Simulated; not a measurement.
# Sc2B5F: a trial structure relaxed

The task: take a trial cell of Sc2B5F to zero force and stress.

Program: an electronic-structure code. Level of theory: DFT PBE, scalar-relativistic, plane waves, PAW. These are calculated values, not measurements.

1 further run of the same task is left out (it didn't finish).

## (1) The structure to begin with

Symmetry: P4/mmm, No. 123, tetragonal system. Conventional cell: a = 4.925 Å, b = 4.925 Å, c = 3.426 Å, α = 90.00°, β = 90.00°, γ = 90.00°. Sc (site symmetry mmm) has 10 B at 2.45 to 2.46 Å as nearest neighbours. B (site symmetry 4/mmm) is surrounded by 2 F at 1.71 Å and 8 B at 2.30 Å and 4 Sc at 2.46 Å. Around B (site symmetry m2m) lie 1 F at 1.54 Å. Around F (site symmetry 4/mmm) lie 6 B at 1.54 to 1.71 Å.

Structure file:

```
CELL_PARAMETERS angstrom
4.92456 0.00000 0.00000
0.00000 4.92456 0.00000
0.00000 0.00000 3.42571
ATOMIC_POSITIONS crystal
Sc 0.00000 0.50000 0.50000
Sc 0.50000 0.00000 0.50000
B 0.00000 0.00000 0.50000
B 0.77948 0.77948 0.00000
B 0.22052 0.77948 0.00000
B 0.22052 0.22052 0.00000
B 0.77948 0.22052 0.00000
F 0.00000 0.00000 0.00000
```

Recipe of the guess: species swapped into a database cell of Rb2MnF5 (P4/mmm, No. 123), with Sc on the Rb sites, F on the Mn sites and B on the F sites. Lengths come from tabulated atomic sizes and are only a guess.

## (2) The guess as it stands, on a coarse mesh

Input file input.yaml:

```yaml
crystal:
  lattice:
    - [4.92456169, 0.0, 0.0]
    - [0.0, 4.92456169, 0.0]
    - [0.0, 0.0, 3.42571475]
  atoms:
    - { symbol: Sc, position: [0.0, 0.5, 0.5] }
    - { symbol: Sc, position: [0.5, 0.0, 0.5] }
    - { symbol: B, position: [0.0, 0.0, 0.5] }
    - { symbol: B, position: [0.77948171, 0.77948171, 0.0] }
    - { symbol: B, position: [0.22051829, 0.77948171, 0.0] }
    - { symbol: B, position: [0.22051829, 0.22051829, 0.0] }
    - { symbol: B, position: [0.77948171, 0.22051829, 0.0] }
    - { symbol: F, position: [0.0, 0.0, 0.0] }
basis:
  ecutwfc: 420
kpoints:
  mp_grid: { grid: [4, 4, 6] }
hamiltonian:
  xc: pbe
scf:
  occupations: { method: gaussian, width: 0.1 }
  lower_state_search: "off"
output:
  forces: true
  stress: true
  eigenvalues: true
```

Command:

```
dft run input.yaml --threads 1 --pin off --max-ram 2048MiB --backend cpu --events-out ev --progress --plain --runs-dir out
```

The program printed, cut to the lines that bear on the results:

```text
[...]
SCF converged after 8 iterations
Free energy (F): -5845.058531 eV
[...]
E sigma→0 (E₀):  -5845.049842 eV
Entropy (-TS):   -0.017379 eV (-2.172 meV/atom)
Fermi energy:    10.689291 eV
[...]
--- Forces (eV/Å), atoms counted from 1 ---
  atom   1  Sc     0.00000000    -0.00000000     0.00000000
  atom   2  Sc     0.00000000    -0.00000000     0.00000000
  atom   3  B     -0.00000000     0.00000000     0.00000000
  atom   4  B     -2.71542920    -2.71542920     0.00000000
  atom   5  B      2.71542920    -2.71542920     0.00000000
  atom   6  B      2.71542920     2.71542920     0.00000000
  atom   7  B     -2.71542920     2.71542920     0.00000000
  atom   8  F      0.00000000     0.00000000     0.00000000
[...]
--- Stress (GPa, compression-positive) ---
       32.968568       0.000000       0.000000
        0.000000      32.968568       0.000000
        0.000000       0.000000      34.276092
  P = ⅓ Tr σ = 33.4044 GPa (334.044 kbar)
--- Band table (eV; the first three rows and the last of 24) ---
[...]
```

It took 2.5 s on 1 thread of Intel Xeon 6975P-C (Granite Rapids), shared host; peak memory 0.45 GiB.

Read-out: pressure 33.4 GPa, largest force 3.84 eV/Å, gap on this mesh none (metal). A guess like this is first relaxed loosely on the coarse mesh.

[end of part 1 of 3]
